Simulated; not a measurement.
# GaSiO (quartet): one geometry, many settings

What do other methods and options give for GaSiO (quartet) at this geometry, and how long do they take?

Computed with an electronic-structure code, Gaussian basis. Level: the settings change from run to run.

47 further runs of the same task are left out: 7 for a known fault of the program, 29 that didn't finish, 11 set aside as unsound or not needed.

### Step 1. The system

The geometry is a PBE0/def2-TZVP stationary point (not a proven minimum). No spin-orbit coupling is included. The filled d shell of Ga may be among the frozen orbitals whatever the setting's name suggests; the logs give the count.

3 atoms, charge 0, spin multiplicity 4.

Atoms are counted from 1 here; the program's logs count them from 0.

Bond lengths: O1–Ga2 1.670 Å, Ga2–Si3 2.328 Å. Angles: O1–Ga2–Si3 180.0°.

### Step 2. CASSCF(3,4)/cc-pVDZ

Input file in.yaml:

```yaml
crystal:
  periodic: [false, false, false]
  atoms:
    - {symbol: O, position_ang: [0.000000, 0.000000, -1.889360]}
    - {symbol: Ga, position_ang: [0.000000, 0.000000, -0.219260]}
    - {symbol: Si, position_ang: [0.000000, 0.000000, 2.108620]}
basis:
  gaussian: {orbitals: cc-pVDZ, point_charges: [{charge: -0.50, position_ang: [4.451, -0.445, 0.339]}]}
magnetization: {spin_polarized: false, initial_magnetization: 3}
correlation: {active_space: {window: {electrons: 3, orbitals: 4}}}
accuracy: high
scf: {lower_state_search: off}
```

Run with:

```
> dft run in.yaml --threads 1 --pin off --events-out ev --progress --plain --max-ram 2393MiB
```

Output:

```text
Functional definition: HF
  name "HF"
  cite "Fock, Z. Phys. 61, 126 (1930) doi:10.1007/BF01340294"
  parent pbe
  exchange = exact_x
  correlation = 0
these checks for a lower state are left out or cut short: stability, starts, cluster_reference, orbital_swaps, neighbouring_geometries, increment
1154 factors; integrals over basis functions are off by at most 4.4e-9 eV
mean field evaluation 1: about -62222.2651 eV, gradient 4.8e1 eV
mean field evaluation 2: about -62222.2814 eV, gradient 4.8e1 eV
mean field evaluation 4: about -62224.5550 eV, gradient 3.7e1 eV
mean field evaluation 8: about -62229.5194 eV, gradient 1.5e0 eV
mean field evaluation 16: about -62229.5380 eV, gradient 7.7e-9 eV
mean field -62229.53795710 eV, -2286.8933392275 hartree, gradient 3.3e-8 eV, S^2 3.750000; 0 other end points of the search recorded, 0 dependent functions left out
reference -62229.53795710 eV, -2286.8933392275 hartree; 28, 25 occupied and 31, 34 virtual orbitals, 1154 factors
state -62229.53795710 eV, -2286.8933392275 hartree
Total energy: -62229.53795710 eV, -2286.8933392275 hartree
Checks for a lower state left out: stability, starts, cluster_reference, orbital_swaps, neighbouring_geometries, increment
```

Run time: 6 s. Hardware: 1 thread of AMD EPYC, shared host.

From the report: 4 determinants; active occupations 1.00, 1.00, 1.00, 0.00. With so small a space the active step adds no correlation: the energy is the mean field's.

### Step 3. MRCISD+Q(3,6)/STO-3G

Input file in.yaml:

```yaml
crystal:
  periodic: [false, false, false]
  atoms:
    - {symbol: O, position_ang: [0.000000, 0.000000, -1.889360]}
    - {symbol: Ga, position_ang: [0.000000, 0.000000, -0.219260]}
    - {symbol: Si, position_ang: [0.000000, 0.000000, 2.108620]}
basis:
  gaussian: {orbitals: STO-3G}
magnetization: {spin_polarized: false, initial_magnetization: 3}
correlation: {method: fic_mrcisd_q, electrons: outside_noble_gas, active_space: {window: {electrons: 3, orbitals: 6}, states: [{multiplicity: 4, weights: [1, 1, 1, 0.5]}], root: 3}}
```

Launched as before.

Output, cut to the lines that bear on the results:

```text
Functional definition: HF
  name "HF"
  cite "Fock, Z. Phys. 61, 126 (1930) doi:10.1007/BF01340294"
  parent pbe
[...]
464 factors; integrals over basis functions are off by at most 5.1e-8 eV
[...]
mean field -61506.28620100 eV, -2260.3143274285 hartree, gradient 1.7e-6 eV, S^2 3.750000; 24 other end points of the search recorded, 0 dependent functions left out
reference -61506.28620100 eV, -2260.3143274285 hartree; 28, 25 occupied and 4, 7 virtual orbitals, 464 factors
state -61506.13510430 eV, -2260.3087747272 hartree
state -61504.25392936 eV, -2260.2396428234 hartree
state -61504.25392891 eV, -2260.2396428068 hartree
state -61504.18969685 eV, -2260.2372823221 hartree
contracted CI cycle   1: correlation 0.00000000 eV, 0.0000000000 hartree, residual 1.24e1 eV
contracted CI cycle   2: correlation -3.56061399 eV, -0.1308501508 hartree, residual 4.23e0 eV
contracted CI cycle   3: correlation -4.10628174 eV, -0.1509030707 hartree, residual 1.76e0 eV
[...]
contracted CI cycle  14: correlation -5.12268724 eV, -0.1882552837 hartree, residual 3.78e-3 eV
contracted CI cycle  15: correlation -5.12268769 eV, -0.1882553004 hartree, residual 2.03e-3 eV
contracted CI cycle  16: correlation -5.12268786 eV, -0.1882553066 hartree, residual 1.03e-3 eV
state -61502.34201590 eV, -2260.1693812995 hartree; corrected -61509.63427439 eV, -2260.4373668562 hartree
state -61506.13510430 eV, -2260.3087747272 hartree; corrected -61511.05162743 eV, -2260.4894536199 hartree
state -61504.25392936 eV, -2260.2396428234 hartree; corrected -61509.04417182 eV, -2260.4156809867 hartree
state -61504.25392891 eV, -2260.2396428068 hartree; corrected -61509.04417136 eV, -2260.4156809701 hartree
state -61504.18969685 eV, -2260.2372823221 hartree; corrected -61509.00407316 eV, -2260.4142073881 hartree
the orbitals are reached from a further start. From the first start the search ends at -61504.12911223 eV, -2260.2350558783 hartree
WARN: 1 active orbitals are nearly empty or full. The corrections depend on them more than the energy does, and are more stable in an active space without them
Total energy: -61509.00407316 eV, -2260.4142073881 hartree
```

It took 74 s on 1 thread of AMD EPYC, shared host.

From the report: 12 determinants; active occupations (of the averaged states) 1.00, 0.62, 0.62, 0.38, 0.38, 0.00. The report marks this result as in doubt.

### Step 4. HF/6-31G

Input file in.yaml:

```yaml
crystal:
  periodic: [false, false, false]
  atoms:
    - {symbol: O, position_ang: [0.000000, 0.000000, -1.889360]}
    - {symbol: Ga, position_ang: [0.000000, 0.000000, -0.219260]}
    - {symbol: Si, position_ang: [0.000000, 0.000000, 2.108620]}
basis:
  gaussian: {orbitals: 6-31G}
magnetization: {spin_polarized: false, initial_magnetization: 3}
hamiltonian: {xc: hf}
output: {orbitals: {seedname: orbitals}}
```

Launched as before.

Output, cut to the lines that bear on the results:

```text
Functional definition: HF
  name "HF"
  cite "Fock, Z. Phys. 61, 126 (1930) doi:10.1007/BF01340294"
  parent pbe
[...]
472 factors; integrals over basis functions are off by at most 1.8e-4 eV
[...]
mean field -62220.54238003 eV, -2286.5627578675 hartree, gradient 1.7e-5 eV, S^2 3.750000; 3 other end points of the search recorded, 0 dependent functions left out
reference -62220.54238003 eV, -2286.5627578675 hartree; 28, 25 occupied and 23, 26 virtual orbitals, 472 factors
Total energy: -62220.54238003 eV, -2286.5627578675 hartree
```

It took 11 s on 1 thread of AMD EPYC, shared host.

### Step 5. CCSD on UHF/def2-SVP

Input file in.yaml:

```yaml
crystal:
  periodic: [false, false, false]
  atoms:
    - {symbol: O, position_ang: [0.000000, 0.000000, -1.889360]}
    - {symbol: Ga, position_ang: [0.000000, 0.000000, -0.219260]}
    - {symbol: Si, position_ang: [0.000000, 0.000000, 2.108620]}
basis:
  gaussian: {orbitals: def2-SVP, point_charges: [{charge: 1.00, position_ang: [3.909, -0.287, -0.628]}]}
magnetization: {spin_polarized: true, initial_magnetization: 3}
correlation: {method: ccsd, electrons: valence}
scf: {omitted_lower_state_checks: [cluster_reference]}
```

Launched as before.

Output, cut to the lines that bear on the results:

```text
Functional definition: HF
  name "HF"
  cite "Fock, Z. Phys. 61, 126 (1930) doi:10.1007/BF01340294"
  parent pbe
[...]
611 factors; integrals over basis functions are off by at most 1.1e-3 eV
[...]
mean field -62219.84044976 eV, -2286.5369624060 hartree, gradient 3.5e-6 eV, S^2 3.801820; 12 other end points of the search recorded, 0 dependent functions left out
15 core orbitals not correlated: weight in the atoms' cores, before any rotation towards them, 1.000 or more for the frozen orbitals, at most 0.000 for the correlated occupied ones
reference -62219.84044976 eV, -2286.5369624060 hartree; 13, 10 occupied and 36, 39 virtual orbitals, 611 factors
second order -10.68325996 eV of doubles, -0.00000000 eV of singles
cycle   1  -10.66882442 eV  change    1.4e-2 eV  update   1.1e-1
[...]
cycle  13  -11.22072696 eV  change   -1.4e-5 eV  update   1.7e-5
Total energy: -62231.06117672 eV, -2286.9493165163 hartree
Checks for a lower state left out: cluster_reference
```

Run time: 67 s. Hardware: 1 thread of AMD EPYC, shared host.

From the report: ⟨S²⟩ of the determinant 3.802 (pure quartet: 3.75); correlation -11.2207 eV; T1 0.021; largest double amplitude 0.06.

### Step 6. BCCD(T) on ROHF/STO-3G

Input file in.yaml:

```yaml
crystal:
  periodic: [false, false, false]
  atoms:
    - {symbol: O, position_ang: [0.000000, 0.000000, -1.889360]}
    - {symbol: Ga, position_ang: [0.000000, 0.000000, -0.219260]}
    - {symbol: Si, position_ang: [0.000000, 0.000000, 2.108620]}
basis:
  gaussian: {orbitals: STO-3G}
magnetization: {spin_polarized: false, initial_magnetization: 3}
correlation: {method: bccd_t, electrons: valence, diis_vectors: 4}
```

The command is unchanged.

Output, cut to the lines that bear on the results:

```text
Functional definition: HF
  name "HF"
  cite "Fock, Z. Phys. 61, 126 (1930) doi:10.1007/BF01340294"
  parent pbe
[...]
341 factors; integrals over basis functions are off by at most 3.4e-5 eV
[...]
mean field -61506.28606752 eV, -2260.3143225233 hartree, gradient 2.1e-6 eV, S^2 3.750000; 30 other end points of the search recorded, 0 dependent functions left out
[...]
determinant -61506.28606752 eV, -2260.3143225233 hartree, with singles and doubles -61510.68440346 eV, -2260.4759583878 hartree
determinant -61506.19601974 eV, -2260.3110133285 hartree, with singles and doubles -61510.69872607 eV, -2260.4764847341 hartree
determinant -61506.19186569 eV, -2260.3108606700 hartree, with singles and doubles -61510.59719199 eV, -2260.4727534255 hartree
determinant -61505.86595094 eV, -2260.2988835238 hartree, with singles and doubles -61510.55835913 eV, -2260.4713263441 hartree
[...]
determinant -61505.31487946 eV, -2260.2786320202 hartree, with singles and doubles -61510.68279614 eV, -2260.4758993200 hartree
determinant -61505.31487946 eV, -2260.2786320202 hartree, with singles and doubles -61510.68307309 eV, -2260.4759094977 hartree
unrestricted determinant -61506.75598778 eV, -2260.3315917745 hartree, S^2 4.2580
15 core orbitals not correlated: weight in the atoms' cores, before any rotation towards them, 0.999 or more for the frozen orbitals, at most 0.001 for the correlated occupied ones
reference -61506.28606752 eV, -2260.3143225233 hartree; 13, 10 occupied and 4, 7 virtual orbitals, 341 factors
second order -2.63129918 eV of doubles, -0.06246675 eV of singles
cycle   1  -3.69848182 eV  change    8.0e-1 eV  update   1.9e-1
[...]
cycle  66  -4.35684388 eV  change    2.8e-6 eV  update   1.9e-6
perturbative correction -0.50946715 eV, -0.0187225724 hartree
WARN: the results are in doubt because among natural orbitals full CI differs from the method by -0.164 eV
Total energy: -61511.15237854 eV, -2260.4931561549 hartree
In doubt: among natural orbitals full CI differs from the method by -0.164 eV
```

Run time: 1.8 min. Hardware: 1 thread of AMD EPYC, shared host.

From the report: correlation -4.8663 eV; largest double amplitude 0.14. The program marks this result as in doubt; its last lines say why.

### Step 7. BCCD on ROHF/STO-3G

in.yaml: that of step 6 with these lines changed.

```diff
@@ -9,2 +9,3 @@
 magnetization: {spin_polarized: false, initial_magnetization: 3}
-correlation: {method: bccd_t, electrons: valence, diis_vectors: 4}
+correlation: {method: bccd, electrons: valence}
+output: {forces: true}
```

Launched as before.

Output, cut to the lines that bear on the results:

```text
Functional definition: HF
  name "HF"
  cite "Fock, Z. Phys. 61, 126 (1930) doi:10.1007/BF01340294"
  parent pbe
[...]
341 factors; integrals over basis functions are off by at most 3.4e-5 eV
[...]
mean field -61506.28606752 eV, -2260.3143225233 hartree, gradient 2.1e-6 eV, S^2 3.750000; 30 other end points of the search recorded, 0 dependent functions left out
[...]
determinant -61506.28606752 eV, -2260.3143225233 hartree, with singles and doubles -61510.68440346 eV, -2260.4759583878 hartree
determinant -61506.19601974 eV, -2260.3110133285 hartree, with singles and doubles -61510.69872607 eV, -2260.4764847341 hartree
determinant -61506.19186569 eV, -2260.3108606700 hartree, with singles and doubles -61510.59719199 eV, -2260.4727534255 hartree
determinant -61505.86595094 eV, -2260.2988835238 hartree, with singles and doubles -61510.55835913 eV, -2260.4713263441 hartree
[...]
15 core orbitals not correlated: weight in the atoms' cores, before any rotation towards them, 0.999 or more for the frozen orbitals, at most 0.001 for the correlated occupied ones
reference -61506.28606752 eV, -2260.3143225233 hartree; 13, 10 occupied and 4, 7 virtual orbitals, 341 factors
second order -2.63129918 eV of doubles, -0.06246675 eV of singles
cycle   1  -3.69848185 eV  change    8.0e-1 eV  update   1.9e-1
[...]
cycle   7  -4.35684554 eV  change   -1.6e-8 eV  update   4.2e-8
WARN: the results are in doubt because among natural orbitals full CI differs from the method by -0.351 eV
[...]
Total energy: -61510.64291306 eV, -2260.4744336436 hartree
Atom 0 at     0.000000     0.000000    -1.889360 Å, force     0.000000     0.000000    -0.959975 eV/Å
Atom 1 at     0.000000     0.000000    -0.219260 Å, force     0.000000    -0.000000     2.220739 eV/Å
Atom 2 at     0.000000     0.000000     2.108620 Å, force    -0.000000     0.000000    -1.260764 eV/Å
Dipole moment:     0.000000     0.000000     0.478039 e Å
In doubt: among natural orbitals full CI differs from the method by -0.351 eV
```

Run time: 1.7 min. Hardware: 1 thread of AMD EPYC, shared host.

From the report: correlation -4.3568 eV; largest double amplitude 0.14. The program marks this result as in doubt; its last lines say why.

### Step 8. All runs side by side

 † marks a result that the program doubts.

| level | correlated | functions | energy (eV) | time |
| --- | --- | --- | --- | --- |
| CASSCF(3,4)/cc-pVDZ (beside a point charge) |  | 59 | -62229.5380 | 6 s |
| MRCISD+Q(3,6)/STO-3G (excited root 3 of an average) † | outside noble gas | 32 | -61509.0041 | 74 s |
| HF/6-31G |  | 51 | -62220.5424 | 11 s |
| CCSD on UHF/def2-SVP (beside a point charge) | valence | 64 | -62231.0612 | 67 s |
| BCCD(T) on ROHF/STO-3G † | valence | 32 | -61511.1524 | 1.8 min |
| BCCD on ROHF/STO-3G † | valence | 32 | -61510.6429 | 1.7 min |

### Step 9. Outcome

```
quantity                                             value
    runs                                                 6
quickest  CASSCF(3,4)/cc-pVDZ (beside a point charge), 6 s
 slowest                 BCCD(T) on ROHF/STO-3G †, 1.8 min
```

In words: Total energies in different bases, with other cores or another treatment of relativity can't be set against each other. BCCD(T) on ROHF/STO-3G † took 18 times as long as CASSCF(3,4)/cc-pVDZ (beside a point charge); the jobs differ in more than the method.
